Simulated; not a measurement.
Molecular dynamics of MgCo2O4

Input:

```yaml
accuracy: low
crystal:
  lattice:
    - [0.0, 4.082383, 4.082383]
    - [4.082383, 0.0, 4.082383]
    - [4.082383, 4.082383, 0.0]
  atoms:
    - { symbol: Mg, position: [0.0, 0.0, 0.0] }
    - { symbol: Mg, position: [0.25, 0.25, 0.25] }
    - { symbol: Co, position: [0.625, 0.625, 0.625], spin: 1.8 }
    - { symbol: Co, position: [0.125, 0.625, 0.625], spin: 1.8 }
    - { symbol: Co, position: [0.625, 0.125, 0.625], spin: 1.8 }
    - { symbol: Co, position: [0.625, 0.625, 0.125], spin: 1.8 }
    - { symbol: O, position: [0.3888975, 0.3888975, 0.3888975] }
    - { symbol: O, position: [0.4166926, 0.8611025, 0.8611025] }
    - { symbol: O, position: [0.8611025, 0.4166926, 0.8611025] }
    - { symbol: O, position: [0.8611025, 0.8611025, 0.4166926] }
    - { symbol: O, position: [0.3888975, 0.8333074, 0.3888975] }
    - { symbol: O, position: [0.3888975, 0.3888975, 0.8333074] }
    - { symbol: O, position: [0.8333074, 0.3888975, 0.3888975] }
    - { symbol: O, position: [0.8611025, 0.8611025, 0.8611025] }
magnetization:
  spin_polarized: true
basis:
  ecutwfc: 420.0
kpoints:
  mp_grid: { grid: [2, 2, 2] }
hamiltonian:
  xc: pbe
scf:
  occupations: { method: fermi_dirac, width: 0.05 }
  lower_state_search: "off"
md:
  timestep: 1
  n_steps: 380
  ensemble: nvt_langevin
  temperature: 1500.0
  initial_velocities: maxwell_boltzmann
  seed: 200207
  friction: 0.02
```

Run as:

```bash
$ dft run input.yaml --threads 2 --pin off --max-ram 5120MiB --backend cpu --events-out ev --progress --plain --runs-dir out
```

It starts from an unrelaxed structure (largest force component 0.13 eV/Å).

Output, in part (warnings, step lines):

```
md step     0: t =     0.00 fs  T =  1392.9 K  F+E_penalty+E_count = -28893.38896414 eV  E_kin = 2.520570 eV  (23 SCF iters)
md step     1: t =     1.00 fs  T =  1404.4 K  F+E_penalty+E_count = -28893.36509162 eV  E_kin = 2.541496 eV  (12 SCF iters)
md step     2: t =     2.00 fs  T =  1410.9 K  F+E_penalty+E_count = -28893.30566186 eV  E_kin = 2.553134 eV  (12 SCF iters)
md step     3: t =     3.00 fs  T =  1477.7 K  F+E_penalty+E_count = -28893.21157265 eV  E_kin = 2.674042 eV  (13 SCF iters)
md step     4: t =     4.00 fs  T =  1482.4 K  F+E_penalty+E_count = -28893.08263017 eV  E_kin = 2.682625 eV  (13 SCF iters)
md step     5: t =     5.00 fs  T =  1287.8 K  F+E_penalty+E_count = -28892.92940764 eV  E_kin = 2.330456 eV  (13 SCF iters)
md step     6: t =     6.00 fs  T =  1244.9 K  F+E_penalty+E_count = -28892.75601927 eV  E_kin = 2.252803 eV  (13 SCF iters)
md step     7: t =     7.00 fs  T =  1206.4 K  F+E_penalty+E_count = -28892.55910261 eV  E_kin = 2.183102 eV  (13 SCF iters)
[... lines left out ...]
md step   199: t =   199.00 fs  T =  1531.7 K  F+E_penalty+E_count = -28890.05205887 eV  E_kin = 2.771848 eV  (20 SCF iters)
Error: SIGTERM received: cancelled by the caller after 5 completed SCF iterations
```

The steps, from the saved trajectory:

| time (fs) | T (K) | potential energy less start (eV) |
| --- | --- | --- |
| 0 | 1393 | 0.000 |
| 6 | 1245 | 0.633 |
| 12 | 804 | 1.930 |
| 18 | 734 | 2.710 |
| 24 | 863 | 2.680 |
| 30 | 1090 | 2.511 |
| 36 | 1435 | 2.471 |
| 42 | 1555 | 2.805 |
| 48 | 1344 | 3.101 |
| 54 | 1524 | 3.224 |
| 60 | 1609 | 3.566 |
| 66 | 1194 | 3.631 |
| 72 | 1710 | 3.201 |
| 78 | 1772 | 3.385 |
| 84 | 1550 | 4.100 |
| 90 | 2021 | 4.035 |
| 96 | 1582 | 4.246 |
| 102 | 1828 | 3.959 |
| 108 | 1537 | 3.571 |
| 114 | 1679 | 3.495 |
| 120 | 1558 | 3.538 |
| 126 | 1863 | 3.291 |
| 132 | 2227 | 3.243 |
| 138 | 2617 | 3.403 |
| 144 | 2531 | 3.589 |
| 150 | 2326 | 3.608 |
| 156 | 1631 | 4.137 |
| 162 | 1290 | 4.495 |
| 168 | 1306 | 4.502 |
| 174 | 1186 | 4.316 |
| 180 | 1297 | 4.022 |
| 186 | 1778 | 3.419 |
| 192 | 1675 | 3.237 |
| 198 | 1466 | 3.347 |

The run was cut off at its time limit. The mean temperature of the second half is 17 % above the set value. The run was cut off by its time limit. A run of 0.2 ps of so small a system gives no equilibrium averages. No Hubbard correction was used and the magnetic state wasn't searched. Limits of this set-up: coarse k mesh, low accuracy level.

Mean squared displacements from the first frame to the last, about the centre of mass: Mg 0.10 Å², Co 0.03 Å², O 0.03 Å².

Last frame:

```xyz
14
Lattice="0.0000 4.0824 4.0824 4.0824 0.0000 4.0824 4.0824 4.0824 0.0000" Properties=species:S:1:pos:R:3
Mg -0.052 0.005 -0.097
Mg 2.206 1.855 2.307
Co 4.967 4.882 4.858
Co 5.069 3.008 2.734
Co 2.981 4.970 2.965
Co 3.081 2.840 5.163
O 3.176 3.163 3.080
O 7.137 5.025 5.137
O 5.129 6.769 5.046
O 5.123 5.015 6.992
O 5.043 2.942 4.964
O 4.906 4.738 2.986
O 3.116 4.568 5.033
O 6.920 6.905 7.001
```

Run time: 34 min on 2 threads of Intel(R) Xeon(R) 6975P-C (Granite Rapids), on a shared host, peak memory 0.66 GiB.
